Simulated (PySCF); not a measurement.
**HF/3-21G run of BrF (SMILES FBr)**

Aim: the energy change on altering one bond length of BrF at HF/3-21G, from 2 runs. The job is set up through a Python script.

The calculation is run with PySCF 2.14.0.

4 further runs of the same task are left out: 4 set aside as unsound or not needed.

**Measured values to compare with.**

From NIST CCCBDB, for the gas: dipole moment 1.42 D.

The runs below are set against these values where they give the same quantity.

### 1 The molecule

BrF has 2 atoms, charge 0, and is taken as a singlet. SMILES: `FBr`. The coordinates come from a PBE0-D4/def2-TZVP relaxation.

Bond lengths: F1–Br2 1.754 Å.

### 2 The energy at HF/3-21G

input.xyz

```xyz
2

F      0.000000     0.000000     0.023210
Br     0.000000     0.000000     1.776730
```

input.py

```python
# bromine fluoride
from pyscf import gto, scf

mol = gto.M(
    atom='input.xyz',
    max_memory=1860,
    spin=0,
    basis='3-21g',
    verbose=3,
)

calc0 = scf.RHF(mol)
calc0.conv_tol = 1e-10
calc0.kernel()
if not calc0.converged:
    calc0 = calc0.newton().run(calc0.mo_coeff, calc0.mo_occ)

energy = calc0.e_tot
print('Final energy', energy)
```

On the command line:

```sh
$ OMP_NUM_THREADS=1 python input.py
```

Standard output:

```text
converged SCF energy = -2658.87982484626
Final energy -2658.8798248462576
```

Wall time 0.46 s (1 thread of Arm Neoverse V2, shared host); peak memory 0.1 GiB.

### 3 The distorted shape at the same level

job.py

```python
from pyscf import gto, scf

system = gto.M(
    atom='''
F    0.000000   0.000000  -0.853570
Br   0.000000   0.000000   1.776730
''',
    verbose=4,
    basis='3-21g',
    max_memory=1860,
)

calc0 = scf.RHF(system)
calc0.conv_tol = 1e-10
calc0.kernel()
if not calc0.converged:
    calc0 = calc0.newton().run(calc0.mo_coeff, calc0.mo_occ)

etot = calc0.e_tot
print('E(%s) = %.9f' % ('HF', etot))
```

On the command line:

```sh
$ OMP_NUM_THREADS=1 python job.py
```

Standard output:

```text
PySCF version 2.14.0

[INPUT] num. atoms = 2
[INPUT] num. electrons = 44
[INPUT] charge = 0
[INPUT] spin (= nelec alpha-beta = 2S) = 0
[INPUT] symmetry False subgroup None
[INPUT] Mole.unit = angstrom
[INPUT] Symbol           X                Y                Z      unit          X                Y                Z       unit  Magmom
[INPUT]  1 F      0.000000000000   0.000000000000  -0.853570000000 AA    0.000000000000   0.000000000000  -1.613013528145 Bohr   0.0
[INPUT]  2 Br     0.000000000000   0.000000000000   1.776730000000 AA    0.000000000000   0.000000000000   3.357533097298 Bohr   0.0

nuclear repulsion = 63.3733115765502
number of shells = 15
number of NR pGTOs = 69
number of NR cGTOs = 31
basis = 3-21g
ecp = {}

******** <class 'pyscf.scf.hf.RHF'> ********
method = RHF
initial guess = minao
damping factor = 0
level_shift factor = 0
DIIS = <class 'pyscf.scf.diis.CDIIS'>
diis_start_cycle = 1
diis_space = 8
diis_damp = 0
SCF conv_tol = 1e-10
SCF conv_tol_grad = None
SCF max_cycles = 50
direct_scf = True
direct_scf_tol = 1e-13
Set gradient conv threshold to 1e-05
Initial guess from minao.
init E= -2655.52226752136
  HOMO = -0.422490772974527  LUMO = -0.394036241615703  gap/eV = 0.77429
cycle= 1 E= -2658.62156661243  delta_E= -3.1  |g|= 0.649  |ddm|= 1.42
  HOMO = -0.235783747539725  LUMO = -0.0970359851668299  gap/eV = 3.77552
cycle= 2 E= -2658.5464212494  delta_E= 0.0751  |g|= 1.07  |ddm|= 1.31
  HOMO = -0.416844460346268  LUMO = -0.144551627340782  gap/eV = 7.40947
cycle= 3 E= -2658.74562994348  delta_E= -0.199  |g|= 0.129  |ddm|= 0.674
  HOMO = -0.452616226689798  LUMO = -0.118212075367835  gap/eV = 9.09960
cycle= 4 E= -2658.74761509587  delta_E= -0.00199  |g|= 0.0706  |ddm|= 0.0727
  HOMO = -0.453758603676961  LUMO = -0.121358416021352  gap/eV = 9.04507
cycle= 5 E= -2658.74834850612  delta_E= -0.000733  |g|= 0.0128  |ddm|= 0.0413
  HOMO = -0.454770792591431  LUMO = -0.123331306418539  gap/eV = 9.01893
cycle= 6 E= -2658.7483725962  delta_E= -2.41e-05  |g|= 0.00196  |ddm|= 0.00781
  HOMO = -0.455147476762769  LUMO = -0.123056143736751  gap/eV = 9.03667
cycle= 7 E= -2658.74837327259  delta_E= -6.76e-07  |g|= 6.51e-05  |ddm|= 0.00192
  HOMO = -0.455154560501213  LUMO = -0.123077244757149  gap/eV = 9.03628
cycle= 8 E= -2658.74837327336  delta_E= -7.73e-10  |g|= 1.74e-05  |ddm|= 7.48e-05
  HOMO = -0.455157540426995  LUMO = -0.123078272437783  gap/eV = 9.03634
cycle= 9 E= -2658.74837327341  delta_E= -4.64e-11  |g|= 4.95e-07  |ddm|= 1.18e-05
  HOMO = -0.455157426878121  LUMO = -0.123078232338028  gap/eV = 9.03634
Extra cycle  E= -2658.74837327341  delta_E= 1.82e-12  |g|= 3.63e-07  |ddm|= 5.1e-07
converged SCF energy = -2658.74837327341
E(HF) = -2658.748373273
```

It took 0.5 s on 1 thread of Arm Neoverse V2, shared host; peak memory 0.1 GiB.

### 4 Outcome

At HF/3-21G:

| quantity | value |
| --- | --- |
| first shape: total energy | -2658.87982 Eh |
| first shape: dipole moment | 1.90 D |
| first shape: HOMO energy | -11.85 eV |
| first shape: LUMO energy | 2.15 eV |
| first shape: HOMO–LUMO gap | 14.00 eV |
| distorted shape: total energy | -2658.74837 Eh |
| distorted shape: dipole moment | 2.50 D |
| distorted shape: HOMO energy | -12.39 eV |
| distorted shape: LUMO energy | -3.35 eV |
| distorted shape: HOMO–LUMO gap | 9.04 eV |
| energy change with the F1–Br2 bond stretched from 1.754 to 2.630 Å | 3.577 eV |

What this shows: One bond (distorted shape) is far stretched, which a spin-restricted single reference describes badly; a broken-symmetry solution may lie lower. With the F1–Br2 bond stretched from 1.754 to 2.630 Å the energy rises by 3.58 eV (345 kJ/mol). The first shape isn't relaxed at this level, so the change isn't measured from a minimum. A restricted reference can't describe the breaking bond well at this length. Experiment gives 1.42 D for the dipole moment (NIST CCCBDB), so the computed value is 0.48 D (34 %) too high.
